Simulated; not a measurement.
# DyC4: what a guessed cell relaxes into, part 2 of 3

Aim: relax a trial structure of DyC4 and see where it ends.

DFT PBE, scalar-relativistic, plane waves, PAW; 4f electrons in the core of a trivalent norm-conserving potential. The steps go on from the part before.

## (3) Coarse relaxation

input.yaml reads:

```yaml
crystal:
  lattice:
    - [-2.8465234, 2.8465234, 2.8465234]
    - [2.8465234, -2.8465234, 2.8465234]
    - [2.8465234, 2.8465234, -2.8465234]
  atoms:
    - { symbol: Dy, position: [0.0, 0.0, 0.0] }
    - { symbol: C, position: [0.0, 0.65750057, 0.0] }
    - { symbol: C, position: [0.34249943, 0.34249943, 0.34249943] }
    - { symbol: C, position: [0.0, 0.0, 0.65750057] }
    - { symbol: C, position: [0.65750057, 0.0, 0.0] }
basis:
  ecutwfc: 630
kpoints:
  mp_grid: { grid: [4, 4, 4] }
hamiltonian:
  xc: pbe
  pseudopotentials:
    kind: paw
    paw: { Dy: "pseudopotentials/pbe/nc/lanthanide_3plus/Dy.nc.paw" }
scf:
  occupations: { method: gaussian, width: 0.1 }
  lower_state_search: "off"
output:
  forces: true
  stress: true
  eigenvalues: true
relax:
  adjacent_minimum: "off"
  f_tol: 0.04
  max_steps: 70
  cell: { stress_tol: 0.4 }
```

On the command line:

```bash
$ dft run input.yaml --threads 1 --pin off --max-ram 2560MiB --backend cpu --events-out ev --progress --plain --runs-dir out
```

Standard output:

```text
Warning: RAYON_NUM_THREADS=1 ignored (pool sized by the plan → 1); use --threads N
Dy: read from a norm-conserving record beside PAW files; such a site has no one-centre terms, and under a hybrid no exact exchange with its core (scaled_semilocal), whatever hamiltonian.pseudopotentials.frozen_core_exchange says
Engine: dft, aarch64-unknown-linux-gnu
Pseudopotentials: kind: paw
Pseudopotential: Dy, nc, valence charge 11, recommended cutoff 625.861884 eV (normal), <dir>
Pseudopotential: C, paw, valence charge 4, recommended cutoff 420 eV (normal), C.paw
Functional definition: PBE
  parameter kappa = 0.804
  parameter beta = 0.06672455060314922
  exchange = pbe_x(kappa = kappa, mu = beta*pi^2/3)
  correlation = pbe_c(beta = beta)
Crystal: 5 atoms, lattice volume = 92.258 Å³
Basis set: ecut = 630 eV, 3319 PW (Γ), exchange–correlation on 90×90×90 points (8 copies of the dense FFT grid, shifted against one another)
Bands: 19, of which v1, the nominal top of the filled ones, is band 14 counted from 1 (13 counted from 0)
Symmetry: 24 space group operations
Space group: I-43m (ITA 217), of the structure as read, at distance tolerance 4.5e-5 Å
k-points: 8 of 64 (time reversal used)
Non-local potential: Dy, projectors of the file, l = 0: 2, l = 1: 2, l = 2: 2, l = 3: 1
Non-local potential: C, projectors of the file, l = 0: 2, l = 1: 2, l = 2: 1
PAW form: soft (Blöchl's): semilocal exchange-correlation on the pseudo side does not see the compensation charge
PAW one-centre angular grid: C, 110 points (default); XC on 64 Gauss nodes
Initial density: superposition of atomic densities (chi_scale 0.1, normalization cell, long waves kept (reshape's long-wave potential 0.00 eV rms))
Initial wavefunctions: pseudopotential atomic-orbital guess
Functional: x = pbe(κ = 0.804, μ = 0.2195149727645171), c = pbe(β = 0.06672455060314922)
SCF iter   1: F=—  HF=-2160.159132 eV  |F-HF|=—  |Δ(HF+E_count)|=         —  Δρ=8.99e-2  dr2=1.63e1  ethr=3.10e-3  ⟨swp⟩=7.8  Hψ=955  notcnv=0
preconditioner: auto → Kerker (q_TF=auto, 2.223 Å⁻¹)  [metal: Δε(μ)=0.102 eV  Ē_g=6.214 eV  σ=0.100 eV  W_gap=0.48  n_scr=18 (ndim 8)  ℏωp=16.9 eV  f_vac=0.000  D(μ)=4.88/eV (n_scr^D=42)]
SCF iter   2: F=—  HF=-2156.294698 eV  |F-HF|=—  |Δ(HF+E_count)|=    3.86e0  Δρ=4.10e-2  dr2=3.75e0  ethr=3.10e-3  ⟨swp⟩=4.0  Hψ=408  notcnv=0  defer=2
preconditioner: auto → Resta (q_TF=auto, 2.223 Å⁻¹)  ε∞=9.0  [insulator: Δε(μ)=0.110 eV  Ē_g=5.954 eV  σ=0.100 eV  W_gap=0.52  n_scr=18 (ndim 8)  ℏωp=16.9 eV  f_vac=0.000  D(μ)=4.67/eV (n_scr^D=42)  ε∞_Penn≈9.0]
SCF iter   3: F=—  HF=-2155.088353 eV  |F-HF|=—  |Δ(HF+E_count)|=    1.21e0  Δρ=1.10e-2  dr2=2.21e-1  ethr=3.10e-3  ⟨swp⟩=2.9  Hψ=297  notcnv=0  defer=2
SCF iter   4: F=—  HF=-2155.069515 eV  |F-HF|=—  |Δ(HF+E_count)|=   1.88e-2  Δρ=3.59e-3  dr2=1.86e-2  ethr=8.17e-4  ⟨swp⟩=3.2  Hψ=289  notcnv=0  defer=3
SCF iter   5: F=—  HF=-2155.084971 eV  |F-HF|=—  |Δ(HF+E_count)|=   1.55e-2  Δρ=8.54e-4  dr2=9.91e-4  ethr=6.88e-5  ⟨swp⟩=2.0  Hψ=235  notcnv=0  defer=3
SCF iter   6: F=—  HF=-2155.087296 eV  |F-HF|=—  |Δ(HF+E_count)|=   2.33e-3  Δρ=1.87e-4  dr2=3.39e-5  ethr=3.67e-6  ⟨swp⟩=2.2  Hψ=263  notcnv=0  defer=3
SCF iter   7: F=—  HF=-2155.087444 eV  |F-HF|=—  |Δ(HF+E_count)|=   1.48e-4  Δρ=3.03e-5  dr2=7.38e-7  ethr=1.26e-7  ⟨swp⟩=2.4  Hψ=267  notcnv=0  defer=3
SCF iter   8: F=-2155.087446 eV  HF=-2155.087446 eV  |F-HF|=7.90e-8  |Δ(HF+E_count)|=   1.89e-6  Δρ=4.98e-6  dr2=2.33e-8  ethr=3.70e-10  ⟨swp⟩=11.4  Hψ=970  notcnv=0
SCF 1 converged in 8 iterations: F = -2155.087446 eV  dr2 = 2.33e-8
relax step   1: F+E_penalty+E_count = -2155.08744613 eV  Δ(F+E_penalty+E_count) = +0.000e0 eV  max|allowed force component| = 4.197e0 eV/Å  Δτ_max = 0.0000 Å  P = +27.421 GPa  Ω = 92.258 Å³  (8 SCF iters, dr2 threshold 1.00e-7 eV, accepted)
Crystal: 5 atoms, lattice volume = 86.186 Å³
Basis set: ecut = 630 eV, 3055 PW (Γ), exchange–correlation on 90×90×90 points (8 copies of the dense FFT grid, shifted against one another)
Initial density: handed on by an earlier stage of this run
Initial wavefunctions: those handed on with the density
iter 1 solved again at ethr=3.13e-4 eV; its pass at ethr=3.10e-3 eV (dr2=8.45e-2 eV) is discarded
SCF iter   1: F=—  HF=-2158.228354 eV  |F-HF|=—  |Δ(HF+E_count)|=         —  Δρ=1.46e-2  dr2=8.49e-2  ethr=3.13e-4  ⟨swp⟩=1.9  Hψ=1209  notcnv=0
preconditioner: auto → none  [insulator: Δε(μ)=0.238 eV  Ē_g=5.591 eV  σ=0.100 eV  W_gap=0.84  n_scr=12 (ndim 8)  ℏωp=17.4 eV  f_vac=0.009  D(μ)=2.89/eV (n_scr^D=18)  ε∞_Penn≈10.7]
SCF iter   2: F=—  HF=-2158.216644 eV  |F-HF|=—  |Δ(HF+E_count)|=   1.17e-2  Δρ=7.45e-3  dr2=1.82e-2  ethr=3.13e-4  ⟨swp⟩=2.5  Hψ=247  notcnv=0
SCF iter   3: F=—  HF=-2158.218769 eV  |F-HF|=—  |Δ(HF+E_count)|=   2.13e-3  Δρ=2.57e-3  dr2=9.92e-3  ethr=6.72e-5  ⟨swp⟩=2.2  Hψ=266  notcnv=0
SCF iter   4: F=—  HF=-2158.216321 eV  |F-HF|=—  |Δ(HF+E_count)|=   2.45e-3  Δρ=5.51e-4  dr2=1.40e-4  ethr=3.67e-5  ⟨swp⟩=2.8  Hψ=281  notcnv=0
SCF iter   5: F=—  HF=-2158.216398 eV  |F-HF|=—  |Δ(HF+E_count)|=   7.78e-5  Δρ=8.59e-5  dr2=2.29e-6  ethr=5.19e-7  ⟨swp⟩=2.8  Hψ=278  notcnv=0
SCF iter   6: F=-2158.216401 eV  HF=-2158.216400 eV  |F-HF|=9.28e-8  |Δ(HF+E_count)|=   1.98e-6  Δρ=1.81e-5  dr2=1.08e-7  ethr=1.85e-9  ⟨swp⟩=8.5  Hψ=834  notcnv=0
SCF 2 converged in 6 iterations: F = -2158.216401 eV  dr2 = 1.08e-7
relax step   2: F+E_penalty+E_count = -2158.21640053 eV  Δ(F+E_penalty+E_count) = -3.129e0 eV  max|allowed force component| = 4.052e0 eV/Å  Δτ_max = 0.1491 Å  P = +22.245 GPa  Ω = 86.186 Å³  energy of the carried Pulay correction = +1.542e-3 eV  (6 SCF iters, dr2 threshold 5.00e-7 eV, accepted)
Crystal: 5 atoms, lattice volume = 79.091 Å³
Basis set: ecut = 630 eV, 2899 PW (Γ), exchange–correlation on 90×90×90 points (8 copies of the dense FFT grid, shifted against one another)
iter 1 solved again at ethr=4.05e-4 eV; its pass at ethr=3.10e-3 eV (dr2=1.09e-1 eV) is discarded
SCF iter   1: F=—  HF=-2162.574968 eV  |F-HF|=—  |Δ(HF+E_count)|=         —  Δρ=1.78e-2  dr2=1.10e-1  ethr=4.05e-4  ⟨swp⟩=2.0  Hψ=1211  notcnv=0
preconditioner: auto → Kerker (q_TF=auto, 2.281 Å⁻¹)  [metal: Δε(μ)=0.112 eV  Ē_g=5.691 eV  σ=0.100 eV  W_gap=0.45  n_scr=12 (ndim 8)  ℏωp=18.2 eV  f_vac=0.000  D(μ)=1.85/eV (n_scr^D=12)]
SCF iter   2: F=—  HF=-2162.565914 eV  |F-HF|=—  |Δ(HF+E_count)|=   9.05e-3  Δρ=1.03e-2  dr2=3.77e-2  ethr=4.05e-4  ⟨swp⟩=1.6  Hψ=164  notcnv=0
SCF iter   3: F=—  HF=-2162.567641 eV  |F-HF|=—  |Δ(HF+E_count)|=   1.73e-3  Δρ=1.76e-3  dr2=1.96e-3  ethr=1.40e-4  ⟨swp⟩=2.4  Hψ=286  notcnv=0
SCF iter   4: F=—  HF=-2162.568171 eV  |F-HF|=—  |Δ(HF+E_count)|=   5.31e-4  Δρ=1.78e-3  dr2=2.44e-3  ethr=7.24e-6  ⟨swp⟩=3.2  Hψ=313  notcnv=0
SCF iter   5: F=—  HF=-2162.567405 eV  |F-HF|=—  |Δ(HF+E_count)|=   7.66e-4  Δρ=5.46e-4  dr2=2.24e-4  ethr=7.24e-6  ⟨swp⟩=2.2  Hψ=241  notcnv=0
SCF iter   6: F=—  HF=-2162.567393 eV  |F-HF|=—  |Δ(HF+E_count)|=   1.22e-5  Δρ=3.29e-5  dr2=1.21e-6  ethr=8.31e-7  ⟨swp⟩=2.2  Hψ=258  notcnv=0
SCF iter   7: F=-2162.567394 eV  HF=-2162.567394 eV  |F-HF|=4.21e-8  |Δ(HF+E_count)|=   9.85e-7  Δρ=1.52e-5  dr2=2.22e-7  ethr=1.85e-9  ⟨swp⟩=8.9  Hψ=875  notcnv=0
SCF 3 converged in 7 iterations: F = -2162.567394 eV  dr2 = 2.22e-7
relax step   3: F+E_penalty+E_count = -2162.56739405 eV  Δ(F+E_penalty+E_count) = -4.351e0 eV  max|allowed force component| = 3.667e0 eV/Å  Δτ_max = 0.1989 Å  P = +16.198 GPa  Ω = 79.091 Å³  energy of the carried Pulay correction = +3.482e-3 eV  (7 SCF iters, dr2 threshold 5.00e-7 eV, accepted)
Crystal: 5 atoms, lattice volume = 74.951 Å³
Basis set: ecut = 630 eV, 2731 PW (Γ), exchange–correlation on 90×90×90 points (8 copies of the dense FFT grid, shifted against one another)
iter 1 solved again at ethr=4.15e-4 eV; its pass at ethr=3.10e-3 eV (dr2=1.12e-1 eV) is discarded
SCF iter   1: F=—  HF=-2166.112730 eV  |F-HF|=—  |Δ(HF+E_count)|=         —  Δρ=1.80e-2  dr2=1.13e-1  ethr=4.15e-4  ⟨swp⟩=1.8  Hψ=1156  notcnv=0
preconditioner: auto → none  [insulator: Δε(μ)=0.380 eV  Ē_g=9.875 eV  σ=0.100 eV  W_gap=0.67  n_scr=12 (ndim 8)  ℏωp=21.4 eV  f_vac=0.000  D(μ)=3.67/eV (n_scr^D=42)  ε∞_Penn≈5.7]
SCF iter   2: F=—  HF=-2166.098901 eV  |F-HF|=—  |Δ(HF+E_count)|=   1.38e-2  Δρ=8.85e-3  dr2=2.05e-2  ethr=4.15e-4  ⟨swp⟩=3.2  Hψ=306  notcnv=0
SCF iter   3: F=—  HF=-2166.100450 eV  |F-HF|=—  |Δ(HF+E_count)|=   1.55e-3  Δρ=2.60e-3  dr2=4.19e-3  ethr=7.61e-5  ⟨swp⟩=2.6  Hψ=291  notcnv=0
SCF iter   4: F=—  HF=-2166.099841 eV  |F-HF|=—  |Δ(HF+E_count)|=   6.10e-4  Δρ=4.96e-4  dr2=6.92e-5  ethr=1.55e-5  ⟨swp⟩=3.2  Hψ=268  notcnv=0
SCF iter   5: F=—  HF=-2166.099899 eV  |F-HF|=—  |Δ(HF+E_count)|=   5.81e-5  Δρ=7.55e-5  dr2=1.24e-6  ethr=2.56e-7  ⟨swp⟩=2.6  Hψ=273  notcnv=0
SCF iter   6: F=-2166.099899 eV  HF=-2166.099899 eV  |F-HF|=1.41e-8  |Δ(HF+E_count)|=   6.57e-7  Δρ=1.06e-5  dr2=2.95e-8  ethr=1.85e-9  ⟨swp⟩=7.9  Hψ=838  notcnv=0
SCF 4 converged in 6 iterations: F = -2166.099899 eV  dr2 = 2.95e-8
relax step   4: F+E_penalty+E_count = -2166.09989936 eV  Δ(F+E_penalty+E_count) = -3.533e0 eV  max|allowed force component| = 2.287e0 eV/Å  Δτ_max = 0.1947 Å  P = +9.188 GPa  Ω = 74.951 Å³  energy of the carried Pulay correction = +4.690e-3 eV  (6 SCF iters, dr2 threshold 5.00e-7 eV, accepted)
Crystal: 5 atoms, lattice volume = 77.386 Å³
Basis set: ecut = 630 eV, 2779 PW (Γ), exchange–correlation on 90×90×90 points (8 copies of the dense FFT grid, shifted against one another)
iter 1 solved again at ethr=6.29e-4 eV; its pass at ethr=3.10e-3 eV (dr2=1.70e-1 eV) is discarded
SCF iter   1: F=—  HF=-2167.801869 eV  |F-HF|=—  |Δ(HF+E_count)|=         —  Δρ=1.95e-2  dr2=1.51e-1  ethr=6.29e-4  ⟨swp⟩=1.8  Hψ=1266  notcnv=0
preconditioner: auto → none  [insulator: Δε(μ)=0.229 eV  Ē_g=9.849 eV  σ=0.100 eV  W_gap=0.64  n_scr=12 (ndim 8)  ℏωp=21.1 eV  f_vac=0.001  D(μ)=3.59/eV (n_scr^D=42)  ε∞_Penn≈5.6]
SCF iter   2: F=—  HF=-2167.786536 eV  |F-HF|=—  |Δ(HF+E_count)|=   1.53e-2  Δρ=1.02e-2  dr2=2.46e-2  ethr=5.61e-4  ⟨swp⟩=3.4  Hψ=294  notcnv=0
SCF iter   3: F=—  HF=-2167.790179 eV  |F-HF|=—  |Δ(HF+E_count)|=   3.64e-3  Δρ=3.58e-3  dr2=3.50e-3  ethr=9.10e-5  ⟨swp⟩=2.9  Hψ=278  notcnv=0
SCF iter   4: F=—  HF=-2167.790576 eV  |F-HF|=—  |Δ(HF+E_count)|=   3.97e-4  Δρ=3.21e-4  dr2=2.54e-5  ethr=1.30e-5  ⟨swp⟩=2.9  Hψ=258  notcnv=0
SCF iter   5: F=—  HF=-2167.790634 eV  |F-HF|=—  |Δ(HF+E_count)|=   5.79e-5  Δρ=6.94e-5  dr2=1.08e-6  ethr=9.42e-8  ⟨swp⟩=3.0  Hψ=315  notcnv=0
SCF iter   6: F=-2167.790634 eV  HF=-2167.790634 eV  |F-HF|=2.46e-8  |Δ(HF+E_count)|=   1.88e-7  Δρ=8.18e-6  dr2=4.52e-8  ethr=1.85e-9  ⟨swp⟩=8.2  Hψ=857  notcnv=0
SCF 5 converged in 6 iterations: F = -2167.790634 eV  dr2 = 4.52e-8
relax step   5: F+E_penalty+E_count = -2167.79063378 eV  Δ(F+E_penalty+E_count) = -1.691e0 eV  max|allowed force component| = 2.965e-1 eV/Å  Δτ_max = 0.2000 Å  P = -0.157 GPa  Ω = 77.386 Å³  energy of the carried Pulay correction = +3.972e-3 eV  (6 SCF iters, dr2 threshold 5.00e-7 eV, accepted)
Crystal: 5 atoms, lattice volume = 77.137 Å³
iter 1 solved again at ethr=1.22e-5 eV; its pass at ethr=3.10e-3 eV (dr2=3.29e-3 eV) is discarded
SCF iter   1: F=—  HF=-2167.823285 eV  |F-HF|=—  |Δ(HF+E_count)|=         —  Δρ=3.65e-3  dr2=3.38e-3  ethr=1.22e-5  ⟨swp⟩=3.4  Hψ=1050  notcnv=0
preconditioner: auto → none  [insulator: Δε(μ)=0.258 eV  Ē_g=9.958 eV  σ=0.100 eV  W_gap=0.69  n_scr=12 (ndim 8)  ℏωp=21.1 eV  f_vac=0.000  D(μ)=3.65/eV (n_scr^D=42)  ε∞_Penn≈5.5]
SCF iter   2: F=—  HF=-2167.823512 eV  |F-HF|=—  |Δ(HF+E_count)|=   2.27e-4  Δρ=1.82e-3  dr2=7.00e-4  ethr=1.22e-5  ⟨swp⟩=1.2  Hψ=154  notcnv=0
SCF iter   3: F=—  HF=-2167.823710 eV  |F-HF|=—  |Δ(HF+E_count)|=   1.98e-4  Δρ=2.00e-4  dr2=1.34e-5  ethr=2.59e-6  ⟨swp⟩=1.9  Hψ=200  notcnv=0
SCF iter   4: F=—  HF=-2167.823746 eV  |F-HF|=—  |Δ(HF+E_count)|=   3.68e-5  Δρ=5.64e-5  dr2=3.39e-6  ethr=4.96e-8  ⟨swp⟩=3.1  Hψ=293  notcnv=0
iter 5 did not close the SCF: its close was put off for the readings that it lacked (scf_convergence_deferred on its scf_iter line)
SCF iter   5: F=-2167.823745 eV  HF=-2167.823745 eV  |F-HF|=6.12e-9  |Δ(HF+E_count)|=   1.03e-6  Δρ=1.55e-5  dr2=6.04e-8  ethr=1.26e-8  ⟨swp⟩=2.0  Hψ=229  notcnv=0
SCF iter   6: F=-2167.823745 eV  HF=-2167.823745 eV  |F-HF|=3.95e-9  |Δ(HF+E_count)|=   7.61e-9  Δρ=3.13e-6  dr2=6.40e-9  ethr=2.24e-10  ⟨swp⟩=4.4  Hψ=809  notcnv=0
SCF 6 converged in 6 iterations: F = -2167.823745 eV  dr2 = 6.40e-9
relax step   6: F+E_penalty+E_count = -2167.82374545 eV  Δ(F+E_penalty+E_count) = -3.311e-2 eV  max|allowed force component| = 3.351e-3 eV/Å  Δτ_max = 0.0343 Å  P = -0.033 GPa  Ω = 77.137 Å³  energy of the carried Pulay correction = +4.045e-3 eV  (6 SCF iters, dr2 threshold 5.00e-7 eV, accepted)
Basis set: ecut = 630 eV, 2779 PW (Γ), exchange–correlation on 80×80×80 points (8 copies of the dense FFT grid, shifted against one another)
Initial wavefunctions: pseudopotential atomic-orbital guess (no wavefunctions were taken with the density)
iter 1 solved again at ethr=2.07e-7 eV; its pass at ethr=3.10e-3 eV (dr2=5.58e-5 eV) is discarded
SCF iter   1: F=—  HF=-2167.822022 eV  |F-HF|=—  |Δ(HF+E_count)|=         —  Δρ=1.65e-4  dr2=1.48e-6  ethr=2.07e-7  ⟨swp⟩=4.2  Hψ=1358  notcnv=0
preconditioner: auto → none  [insulator: Δε(μ)=0.257 eV  Ē_g=9.956 eV  σ=0.100 eV  W_gap=0.68  n_scr=12 (ndim 8)  ℏωp=21.1 eV  f_vac=0.000  D(μ)=3.64/eV (n_scr^D=42)  ε∞_Penn≈5.5]
SCF iter   2: F=—  HF=-2167.822040 eV  |F-HF|=—  |Δ(HF+E_count)|=   1.80e-5  Δρ=8.24e-5  dr2=3.52e-7  ethr=5.50e-9  ⟨swp⟩=2.5  Hψ=270  notcnv=0
SCF iter   3: F=—  HF=-2167.822042 eV  |F-HF|=—  |Δ(HF+E_count)|=   2.22e-6  Δρ=1.14e-5  dr2=8.89e-8  ethr=1.30e-9  ⟨swp⟩=2.6  Hψ=303  notcnv=0
iter 4 did not close the SCF: its close was put off for the readings that it lacked (scf_convergence_deferred on its scf_iter line)
SCF iter   4: F=-2167.822042 eV  HF=-2167.822042 eV  |F-HF|=1.10e-9  |Δ(HF+E_count)|=   2.75e-9  Δρ=1.58e-6  dr2=3.04e-10  ethr=3.29e-10  ⟨swp⟩=3.0  Hψ=298  notcnv=0
iter 5 did not close the SCF: its close was put off for the readings that it lacked (scf_convergence_deferred on its scf_iter line)
SCF iter   5: F=-2167.822042 eV  HF=-2167.822042 eV  |F-HF|=4.55e-12  |Δ(HF+E_count)|=   1.06e-9  Δρ=4.41e-7  dr2=5.33e-11  ethr=1.13e-12  ⟨swp⟩=2.8  Hψ=335  notcnv=0
SCF iter   6: F=-2167.822042 eV  HF=-2167.822042 eV  |F-HF|=4.55e-13  |Δ(HF+E_count)|=  5.00e-12  Δρ=5.00e-8  dr2=1.22e-12  ethr=1.00e-12  ⟨swp⟩=3.8  Hψ=660  notcnv=0
SCF 7 converged in 6 iterations: F = -2167.822042 eV  dr2 = 1.22e-12
relax step   7: F+E_penalty+E_count = -2167.82204200 eV  Δ(F+E_penalty+E_count) = +1.703e-3 eV  max|allowed force component| = 3.346e-3 eV/Å  Δτ_max = 0.0000 Å  P = -0.076 GPa  Ω = 77.137 Å³  stress off target by 7.59e-2 GPa  SCF on the basis re-selected at this cell (its energy is not comparable with the rows above)  (6 SCF iters)
basis re-selected at this cell: Δ(F+E_penalty+E_count) = +1.703e-3 eV, ΔP = -0.043 GPa vs the last step (what re-selecting the basis moved, of the pressure what is left beyond the Pulay correction that the steps carried, after the strain that the cell walked since its last selection, with what the two solves' SCF thresholds leave and, on support functions, any second-order correction that the steps lacked; it is no measure of the basis error at this ecutwfc). The dense FFT grid was sized anew with the basis: this SCF ran on 40×40×40 points, the steps before it on 45×45×45, so part of this shift can come from that change (see relax.cell in the input reference). This SCF's stress stands 7.59e-2 GPa from its target on what of the cell is left free (relax.cell.stress_tol is 4.00e-1 GPa) and its largest allowed force component is 3.35e-3 eV/Å (relax.f_tol is 4.00e-2 eV/Å): within both
SCF converged after 6 iterations
Free energy (F): -2167.822042 eV
Harris-Foulkes:  -2167.822042 eV  (|F-HF|=4.55e-13)
Internal energy: -2167.803821 eV  (E = F + TS)
E sigma→0 (E₀):  -2167.812932 eV
Entropy (-TS):   -0.018221 eV (-3.644 meV/atom)
Fermi energy:    5.237258 eV
--- Per-component energies (eV) ---
  E_band       = -154.258581
  E_kinetic    = 598.140714
  E_local      = -1086.449068  (includes V_loc(G=0)·N_el)
  E_nonlocal   = 138.465139
  E_hartree    = 317.768107
  E_xc         = -477.806962
  E_vxc        = -422.429918  (∫ρ·V_xc dr)
  E_paw        = -389.782857  (= ΣΔE_a)
  E_vpaw       = -17.521655  (= ΣTr[D̂ρ^β])
  E_aug_tail   = 0.000001  (compensation charges beyond the density's cutoff)
  E_ewald      = -1268.138894
  E_smearing   = -0.018221  (= −TS)
  E_closure    = 0.000000  (closes the sum)
  Σ components = -2167.822042   (vs F -2167.822042, Δ=0.00e0)
--- Forces (eV/Å), atoms counted from 1 ---
  atom   1  Dy    -0.00000000    -0.00000000    -0.00000000
  atom   2  C      0.00334626    -0.00334626     0.00334626
  atom   3  C     -0.00334626    -0.00334626    -0.00334626
  atom   4  C      0.00334626     0.00334626    -0.00334626
  atom   5  C     -0.00334626     0.00334626     0.00334626
  max |Σ_I F_I| component: 8.67e-19 eV/Å
--- Stress (GPa, compression-positive) ---
       -0.075859      -0.000000      -0.000000
        0.000000      -0.075859      -0.000000
        0.000000      -0.000000      -0.075859
  P = ⅓ Tr σ = -0.0759 GPa (-0.759 kbar)
--- Band table (eV; the first three rows and the last of 8) ---
  k-point 0: bands = ["-38.9127", "-15.2251", "-15.2251", "-15.2251", "-5.8962", "-2.7933", "-2.7933", "-2.7933", "3.6183", "3.6183", "3.6183", "4.7076", "4.7076", "4.7076", "7.8799", "7.8799", "7.8799", "8.0132", "9.2659"]
  k-point 1: bands = ["-38.9122", "-15.2919", "-15.2508", "-15.2217", "-5.3221", "-2.9762", "-2.9738", "-2.3581", "3.3148", "3.6623", "3.8760", "4.3310", "4.5099", "4.6746", "6.5916", "6.8164", "6.9525", "7.9721", "8.4632"]
  k-point 2: bands = ["-38.9117", "-15.3561", "-15.2761", "-15.2182", "-4.5024", "-3.3431", "-3.1397", "-1.8130", "2.3753", "3.5480", "3.7652", "4.1354", "4.6517", "5.2710", "6.0491", "6.4353", "6.6109", "6.6126", "8.2369"]
  k-point 7: bands = ["-38.9109", "-15.3336", "-15.3336", "-15.3336", "-2.9477", "-2.9477", "-2.9477", "-0.5216", "1.3817", "1.3817", "1.8570", "2.8345", "2.8345", "2.8345", "7.5144", "7.5144", "7.5144", "8.6681", "8.6681"]
--- Relaxed structure (6 steps of the walk, 6 accepted, 1 SCFs on fresh bases) ---
  F+E_penalty+E_count = -2167.82204200 eV   max|allowed force component| = 3.346e-3 eV/Å   (the final SCF, on the basis selected at the relaxed cell)
  cell:  # Å, volume = 77.1373 Å³
    - [-2.6816459575499056, 2.6816459575499056, 2.6816459575499056]
    - [2.6816459575499056, -2.6816459575499056, 2.6816459575499056]
    - [2.6816459575499056, 2.6816459575499056, -2.6816459575499056]
  atoms:
    - { symbol: Dy, position: [1.9501385876981662e-18, 0.0, -3.851859888774472e-34] }
    - { symbol: C, position: [0.0, 0.4999229000906287, 0.0] }
    - { symbol: C, position: [0.5000770999093712, 0.5000770999093712, 0.5000770999093712] }
    - { symbol: C, position: [0.0, 0.0, 0.4999229000906287] }
    - { symbol: C, position: [0.4999229000906287, 0.0, 0.0] }
```

Wall time 20 s (1 thread of Arm Neoverse V1, shared host); peak memory 0.32 GiB.

Step by step:

| step | energy from step 1 (eV/cell) | largest force component (eV/Å) | pressure (GPa) | volume (Å³) |
| --- | --- | --- | --- | --- |
| 1 | 0.0000 | 4.1973 | 27.42 | 92.26 |
| 2 | -3.1290 | 4.0524 | 22.25 | 86.19 |
| 3 | -7.4799 | 3.6665 | 16.20 | 79.09 |
| 4 | -11.0125 | 2.2875 | 9.19 | 74.95 |
| 5 | -12.7032 | 0.2965 | -0.16 | 77.39 |
| 6 | -12.7363 | 0.0034 | -0.03 | 77.14 |
| 7 | -12.7346 | 0.0033 | -0.08 | 77.14 |

Step 1 is the start. Step 7 repeats the geometry before it on a plane-wave basis chosen anew for that cell, so its energy need not be comparable with the rows above.

Lengths and angles in the start's conventional setting:

|  | before | after | change |
| --- | --- | --- | --- |
| a (Å) | 5.693 | 5.363 | -5.8 % |
| b (Å) | 5.693 | 5.363 | -5.8 % |
| c (Å) | 5.693 | 5.363 | -5.8 % |
| volume (Å³/atom) | 18.45 | 15.43 | -16.4 % |
| shortest distance (Å) | 1.689 | 2.322 | +37.5 % |
| space group (0.01 Å) | I-43m | Im-3m | changed |

(Continued in part 3 of 3.)
